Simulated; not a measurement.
# Cd2SeS: the cost of one run

Method: DFT PBE, scalar-relativistic, plane waves, PAW.

2 further runs of the same task are left out: 1 that didn't finish, 1 set aside as unsound or not needed.

## Step 1: The structure to begin with

The structure is tetragonal, space group P4/mmm (No. 123). The conventional cell has a = 4.326 Å, b = 4.326 Å, c = 6.121 Å, α = 90.00°, β = 90.00°, γ = 90.00°. Around Pb (site symmetry 4/mmm) lie 4 Se at 3.06 Å and 2 S at 3.06 Å. Pb (site symmetry 4/mmm) is surrounded by 4 S at 3.06 Å and 2 Se at 3.06 Å. Around Se (site symmetry 4/mmm) lie 6 Pb at 3.06 Å. S (site symmetry 4/mmm) is surrounded by 6 Pb at 3.06 Å.

As a file:

```
CELL_PARAMETERS angstrom
4.32615 0.00000 0.00000
0.00000 4.32615 0.00000
0.00000 0.00000 6.12091
ATOMIC_POSITIONS crystal
Pb 0.00000 0.00000 0.00000
Pb 0.50000 0.50000 0.50000
Se 0.50000 0.50000 0.00000
S 0.00000 0.00000 0.50000
```

It goes back to an entry of the Materials Project, which need not be the stable form.

It is the result of an earlier relaxation at this level (volume 28.64 Å³/atom; gap on the mesh: 0.36 eV).

## Step 2: The substitution Pb → Cd

The start of Cd2SeS: fractional positions of relaxed Pb2SeS, cell scaled by 0.995, a guess from tabulated radii.

## Step 3: A first look at the start (Cd2SeS)

Contents of input.yaml:

```yaml
crystal:
  lattice:
    - [4.3037028265, 0.0, 0.0]
    - [0.0, 4.3037028265, 0.0]
    - [0.0, 0.0, 6.0891459702]
  atoms:
    - { symbol: Cd, position: [0.0, 0.0, 0.0] }
    - { symbol: Cd, position: [0.5, 0.5, 0.5] }
    - { symbol: Se, position: [0.5, 0.5, 0.0] }
    - { symbol: S, position: [0.0, 0.0, 0.5] }
basis:
  ecutwfc: 420
kpoints:
  mp_grid: { grid: [4, 4, 4] }
hamiltonian:
  xc: pbe
scf:
  occupations: { method: gaussian, width: 0.1 }
output:
  forces: true
  stress: true
  eigenvalues: true
```

Command:

```
dft run input.yaml --threads 1 --pin off --max-ram 2560MiB --backend cpu --events-out ev --progress --plain --runs-dir out
```

**Question.** How long does this run take on 1 thread of Arm Neoverse V2, shared host, and how much memory does it need?

About 3.9 s, with a peak of 0.45 GiB.
